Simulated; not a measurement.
# C₅H₁₁NO: single points with varied inputs, part 2 of 2

Gaussian basis; the settings change from run to run. Earlier steps stand in the parts before.

## 8. wPBEh/cc-pVDZ

This run has finite nuclei, a point charge of 0.50 e beside it, relativity set to scalar.

Input file in.yaml:

```yaml
crystal:
  periodic: [false, false, false]
  atoms:
    - {symbol: C, position_ang: [2.072379, -0.953178, 0.097485]}
    - {symbol: C, position_ang: [0.678171, -1.471614, -0.238119]}
    - {symbol: C, position_ang: [-0.169670, -0.405699, -0.901404]}
    - {symbol: O, position_ang: [-0.244528, -0.357747, -2.117193]}
    - {symbol: N, position_ang: [-0.806600, 0.501769, -0.107358]}
    - {symbol: C, position_ang: [-1.581890, 1.550074, -0.723082]}
    - {symbol: C, position_ang: [-0.731798, 0.560491, 1.327464]}
    - {symbol: H, position_ang: [2.553874, -0.557096, -0.798683]}
    - {symbol: H, position_ang: [2.044372, -0.153985, 0.842053]}
    - {symbol: H, position_ang: [2.699197, -1.755503, 0.491718]}
    - {symbol: H, position_ang: [0.195091, -1.889204, 0.648446]}
    - {symbol: H, position_ang: [0.751316, -2.272452, -0.973957]}
    - {symbol: H, position_ang: [-1.152837, 2.532739, -0.497487]}
    - {symbol: H, position_ang: [-1.581995, 1.396004, -1.799067]}
    - {symbol: H, position_ang: [-2.610898, 1.532404, -0.349125]}
    - {symbol: H, position_ang: [-1.734465, 0.505643, 1.766442]}
    - {symbol: H, position_ang: [-0.277446, 1.503932, 1.653104]}
    - {symbol: H, position_ang: [-0.139771, -0.255281, 1.730564]}
basis:
  gaussian: {orbitals: cc-pVDZ, nuclear_model: gaussian, point_charges: [{charge: 0.50, position_ang: [6.408, -0.608, 0.028]}]}
hamiltonian: {xc: {name: wPBEh}, pseudopotentials: {relativity: scalar}}
output: {forces: true}
```

Run with:

```bash
$ dft run in.yaml --threads 2 --pin off --events-out ev --progress --plain --max-ram 32768MiB --backend cpu
```

Log:

```text
Functional definition: wPBEh
  name "wPBEh"
  cite "Heyd, Scuseria & Ernzerhof, J. Chem. Phys. 118, 8207 (2003) doi:10.1063/1.1564060"
  cite "Krukau, Vydrov, Izmaylov & Scuseria, J. Chem. Phys. 125, 224106 (2006) doi:10.1063/1.2404663"
  cite "Heyd & Scuseria, J. Chem. Phys. 120, 7274 (2004) doi:10.1063/1.1668634"
  cite "Ernzerhof & Perdew, J. Chem. Phys. 109, 3313 (1998) doi:10.1063/1.476928"
  cite "Perdew, Burke & Ernzerhof, Phys. Rev. Lett. 77, 3865 (1996) doi:10.1103/PhysRevLett.77.3865"
  parent pbe
  parameter a = 0.25
  parameter omega = 0.11/bohr
  exchange = wpbe_x - a*pbe_x_sr(omega) + a*exact_x_sr(omega)
  correlation = pbe_c
1392 factors; integrals over basis functions are off by at most 1.2e-3 eV
126 factors; integrals over basis functions are off by at most 2.5e-7 eV
mean field evaluation 1: about -8886.1387 eV, gradient 6.7e1 eV
mean field evaluation 2: about -8880.9987 eV, gradient 8.4e1 eV
mean field evaluation 4: about -8896.1876 eV, gradient 4.9e0 eV
mean field evaluation 8: about -8896.6983 eV, gradient 1.2e0 eV
mean field evaluation 16: about -8896.7021 eV, gradient 3.6e-4 eV
mean field -8896.70213150 eV, -326.9477729313 hartree, gradient 1.5e-5 eV, S^2 0.000000; 0 other end points of the search recorded, 0 dependent functions left out
the calculation of the forces begins
reference -8896.70216983 eV, -326.9477743401 hartree; 28, 28 occupied and 125, 125 virtual orbitals, 1392 factors
Total energy: -8896.70216983 eV, -326.9477743401 hartree
Relativity: scalar
Atom 0 at     2.072379    -0.953178     0.097485 Å, force    -0.182106    -0.099825    -0.015035 eV/Å
Atom 1 at     0.678171    -1.471614    -0.238119 Å, force     0.123757     0.171165     0.027744 eV/Å
Atom 2 at    -0.169670    -0.405699    -0.901404 Å, force    -0.004323    -0.018492     0.049813 eV/Å
Atom 3 at    -0.244528    -0.357747    -2.117193 Å, force     0.033599    -0.021757    -0.388075 eV/Å
Atom 4 at    -0.806600     0.501769    -0.107358 Å, force    -0.016231     0.056387     0.159287 eV/Å
Atom 5 at    -1.581890     1.550074    -0.723082 Å, force     0.044681    -0.090441     0.061846 eV/Å
Atom 6 at    -0.731798     0.560491     1.327464 Å, force    -0.047538     0.020897    -0.196397 eV/Å
Atom 7 at     2.553874    -0.557096    -0.798683 Å, force     0.101244     0.134485    -0.297896 eV/Å
Atom 8 at     2.044372    -0.153985     0.842053 Å, force    -0.009155     0.222198     0.210243 eV/Å
Atom 9 at     2.699197    -1.755503     0.491718 Å, force     0.174510    -0.262400     0.137374 eV/Å
Atom 10 at     0.195091    -1.889204     0.648446 Å, force    -0.099768    -0.107068     0.232192 eV/Å
Atom 11 at     0.751316    -2.272452    -0.973957 Å, force     0.012545    -0.194561    -0.194250 eV/Å
Atom 12 at    -1.152837     2.532739    -0.497487 Å, force     0.098901     0.255966     0.057345 eV/Å
Atom 13 at    -1.581995     1.396004    -1.799067 Å, force     0.017272    -0.068887    -0.283411 eV/Å
Atom 14 at    -2.610898     1.532404    -0.349125 Å, force    -0.253418     0.005645     0.085890 eV/Å
Atom 15 at    -1.734465     0.505643     1.766442 Å, force    -0.232263    -0.009186     0.134236 eV/Å
Atom 16 at    -0.277446     1.503932     1.653104 Å, force     0.101622     0.244191     0.107353 eV/Å
Atom 17 at    -0.139771    -0.255281     1.730564 Å, force     0.145576    -0.238503     0.124059 eV/Å
Dipole moment:    -0.150322     0.147575     0.721957 e Å
```

Wall time 4.8 s (2 threads of AMD EPYC 7R13, shared host).

Largest force 0.390 eV/Å, dipole 3.61 D.

## 9. BCCD(T)/6-31G

Set apart from the defaults: correlated electrons set to outside_noble_gas.

Edit in.yaml of step 8 so:

```diff
@@ -22,4 +22,4 @@
 basis:
-  gaussian: {orbitals: cc-pVDZ, nuclear_model: gaussian, point_charges: [{charge: 0.50, position_ang: [6.408, -0.608, 0.028]}]}
-hamiltonian: {xc: {name: wPBEh}, pseudopotentials: {relativity: scalar}}
-output: {forces: true}
+  gaussian: {orbitals: 6-31G}
+hamiltonian: {xc: {name: HF}}
+correlation: {method: bccd_t, electrons: outside_noble_gas}
```

The command is unchanged.

Log:

```text
Functional definition: HF
  name "HF"
  cite "Fock, Z. Phys. 61, 126 (1930) doi:10.1007/BF01340294"
  parent pbe
  exchange = exact_x
  correlation = 0
1194 factors; integrals over basis functions are off by at most 1.8e-4 eV
mean field evaluation 1: about -8837.0158 eV, gradient 4.2e1 eV
mean field evaluation 2: about -8837.0198 eV, gradient 4.2e1 eV
mean field evaluation 4: about -8841.3001 eV, gradient 5.2e0 eV
mean field evaluation 8: about -8841.3924 eV, gradient 2.4e-1 eV
mean field evaluation 16: about -8839.9464 eV, gradient 2.8e1 eV
mean field -8841.39279802 eV, -324.9151924160 hartree, gradient 1.7e-6 eV, S^2 0.000000; 0 other end points of the search recorded, 0 dependent functions left out
7 core orbitals not correlated: weight in the atoms' cores, before any rotation towards them, 1.000 or more for the frozen orbitals, at most 0.000 for the correlated occupied ones
reference -8841.39279802 eV, -324.9151924160 hartree; 21, 21 occupied and 57, 57 virtual orbitals, 1194 factors
second order -18.63245328 eV of doubles, -0.00000000 eV of singles
cycle   1  -19.34071750 eV  change   -7.1e-1 eV  update   1.2e-1
cycle   2  -19.96445223 eV  change   -6.2e-1 eV  update   4.5e-2
cycle   3  -20.18759457 eV  change   -2.2e-1 eV  update   2.4e-2
cycle   4  -20.20545053 eV  change   -1.8e-2 eV  update   6.8e-3
cycle   5  -20.20047474 eV  change    5.0e-3 eV  update   2.3e-3
cycle   6  -20.20028851 eV  change    1.9e-4 eV  update   9.4e-4
cycle   7  -20.19935627 eV  change    9.3e-4 eV  update   3.2e-4
cycle   8  -20.19911893 eV  change    2.4e-4 eV  update   1.3e-4
cycle   9  -20.19911634 eV  change    2.6e-6 eV  update   4.8e-5
perturbative correction -0.61751323 eV, -0.0226931925 hartree
Total energy: -8862.20942759 eV, -325.6801894425 hartree
```

Run time: 7.5 s. Hardware: 2 threads of AMD EPYC 7R13, shared host.

## 10. wB97M-V/def2-TZVPD

Edit in.yaml of step 9 so:

```diff
@@ -22,4 +22,4 @@
 basis:
-  gaussian: {orbitals: 6-31G}
-hamiltonian: {xc: {name: HF}}
-correlation: {method: bccd_t, electrons: outside_noble_gas}
+  gaussian: {orbitals: def2-TZVPD}
+hamiltonian: {xc: {name: wB97M-V}}
+output: {forces: true}
```

Run with:

```bash
$ dft run in.yaml --threads 2 --pin off --events-out ev --progress --plain --max-ram 32768MiB --backend cuda --devices 0, --max-vram 18GiB
```

Log:

```text
Functional definition: wB97M-V
  name "wB97M-V"
  cite "Mardirossian & Head-Gordon, J. Chem. Phys. 144, 214110 (2016) doi:10.1063/1.4952647"
  cite "Becke, J. Chem. Phys. 107, 8554 (1997) doi:10.1063/1.475007"
  cite "Vydrov & Van Voorhis, J. Chem. Phys. 133, 244103 (2010) doi:10.1063/1.3521275"
  # Of w^i u^j: cxij and so on, Table III.
  parameter omega = 0.3/bohr
  parameter cx = 0.15
  parameter cx01 = 1.007
  parameter cx10 = 0.259
  parameter css00 = 0.443
  parameter css04 = -1.437
  parameter css10 = -4.535
  parameter css20 = -3.390
  parameter css43 = 4.278
  parameter cos00 = 1.000
  parameter cos10 = 1.358
  parameter cos20 = 2.924
  parameter cos21 = -8.812
  parameter cos60 = -1.390
  parameter cos61 = 9.142
  parameter b = 6.0
  parameter c = 0.01
  gx(w, u) = 1 - cx + cx01*u + cx10*w
  gss(w, u) = css00 + css04*u^4 + css10*w + css20*w^2 + css43*w^4*u^3
  gos(w, u) = cos00 + cos10*w + (cos20 + cos21*u)*w^2 + (cos60 + cos61*u)*w^6
  exchange = spin_sum(e_x_unif_sr(omega)*gx(b97_w, b97_u_x)) + cx*exact_x_sr(omega) + exact_x_lr(omega)
  correlation = spin_sum(e_c_pw_mod_same_spin*gss(b97_w, b97_u_same))
      + integral(e_c_pw_mod_opposite_spin*gos(b97_w_opposite, b97_u_opposite)) + vv10(b, c)
1794 factors; their error is unknown
706 factors; integrals over basis functions are off by at most 1.5e-5 eV
mean field evaluation 1: about -8893.5288 eV, gradient 6.2e1 eV
mean field evaluation 2: about -8895.5305 eV, gradient 5.8e1 eV
mean field evaluation 4: about -8901.2477 eV, gradient 3.4e0 eV
mean field evaluation 8: about -8901.2855 eV, gradient 7.7e-2 eV
mean field evaluation 16: about -8901.2422 eV, gradient 3.0e-4 eV
mean field -8901.24222707 eV, -327.1146183663 hartree, gradient 4.0e-5 eV, S^2 0.000000; 0 other end points of the search recorded, 0 dependent functions left out
the calculation of the forces begins
reference -8901.24230129 eV, -327.1146210936 hartree; 28, 28 occupied and 333, 333 virtual orbitals, 1794 factors
Total energy: -8901.24230129 eV, -327.1146210936 hartree
Atom 0 at     2.072379    -0.953178     0.097485 Å, force     0.156686     0.061440     0.032622 eV/Å
Atom 1 at     0.678171    -1.471614    -0.238119 Å, force    -0.065009    -0.219694     0.013544 eV/Å
Atom 2 at    -0.169670    -0.405699    -0.901404 Å, force     0.039189    -0.036226     0.092446 eV/Å
Atom 3 at    -0.244528    -0.357747    -2.117193 Å, force    -0.002469     0.000632    -0.171133 eV/Å
Atom 4 at    -0.806600     0.501769    -0.107358 Å, force     0.032497    -0.070429    -0.080974 eV/Å
Atom 5 at    -1.581890     1.550074    -0.723082 Å, force    -0.151176     0.205269    -0.143161 eV/Å
Atom 6 at    -0.731798     0.560491     1.327464 Å, force     0.024483     0.009648     0.308223 eV/Å
Atom 7 at     2.553874    -0.557096    -0.798683 Å, force    -0.022846    -0.019347     0.040426 eV/Å
Atom 8 at     2.044372    -0.153985     0.842053 Å, force    -0.006335    -0.028148    -0.029060 eV/Å
Atom 9 at     2.699197    -1.755503     0.491718 Å, force    -0.036022     0.045979    -0.021791 eV/Å
Atom 10 at     0.195091    -1.889204     0.648446 Å, force     0.018213     0.022470    -0.062080 eV/Å
Atom 11 at     0.751316    -2.272452    -0.973957 Å, force     0.000434     0.039735     0.037879 eV/Å
Atom 12 at    -1.152837     2.532739    -0.497487 Å, force    -0.017407    -0.053220    -0.011728 eV/Å
Atom 13 at    -1.581995     1.396004    -1.799067 Å, force    -0.024647     0.040164     0.070769 eV/Å
Atom 14 at    -2.610898     1.532404    -0.349125 Å, force     0.053891    -0.003223    -0.019662 eV/Å
Atom 15 at    -1.734465     0.505643     1.766442 Å, force     0.057404    -0.001380    -0.031185 eV/Å
Atom 16 at    -0.277446     1.503932     1.653104 Å, force    -0.022903    -0.053725    -0.025077 eV/Å
Atom 17 at    -0.139771    -0.255281     1.730564 Å, force    -0.033979     0.060056    -0.000059 eV/Å
Dipole moment:    -0.014942     0.117976     0.779787 e Å
```

Run time: 9 s. Hardware: 1 × H100 (card shared with other runs) with 2 threads of AMD EPYC 7R13, shared host; peak host memory 1 GiB.

Largest force 0.309 eV/Å, dipole 3.79 D.

## 11. All runs side by side

```csv
level,charge,multiplicity,geometry,functions,energy (eV),time
r2SCANh/6-31G,1,2,shaken,85,-8869.978,4.9 s
wB97X/aug-cc-pVDZ,0,1,relaxed,260,-8900.759,26 s
r2SCAN/pcseg-2,-1,2,relaxed,364,-8896.476,50 s
RPBE/aug-cc-pVTZ,1,2,relaxed,575,-8896.734,9 s
SPW92/aug-cc-pVTZ,0,1,relaxed,575,-8828.240,8.5 s
wB97/aug-cc-pVTZ,1,2,shaken,575,-8894.162,22 s
wPBEh/cc-pVDZ,0,1,"relaxed, point charge",153,-8896.702,4.8 s
BCCD(T)/6-31G,0,1,relaxed,85,-8862.209,7.5 s
wB97M-V/def2-TZVPD,0,1,relaxed,361,-8901.242,9 s
```

## 12. Results

The summary covers parts 1 to 2.

| quantity | value |
| --- | --- |
| runs | 9 |
| quickest | wPBEh/cc-pVDZ, 4.8 s |
| slowest | r2SCAN/pcseg-2, 50 s |
| spread of total energies, same state and geometry | 73.0 eV |
| dipole, same state and geometry | 3.79 to 3.86 D |

In words: Run time spans a factor of 10, from wPBEh/cc-pVDZ to r2SCAN/pcseg-2. The jobs differ in tasks and options as well as level. Total energies at one charge and spin differ by 73 eV between levels, so only differences within one level mean anything. At the PBE0-D4/def2-TZVP geometry and in the same state, runs without warnings or point charges leave forces up to 0.68 eV/Å (wB97X/aug-cc-pVDZ).
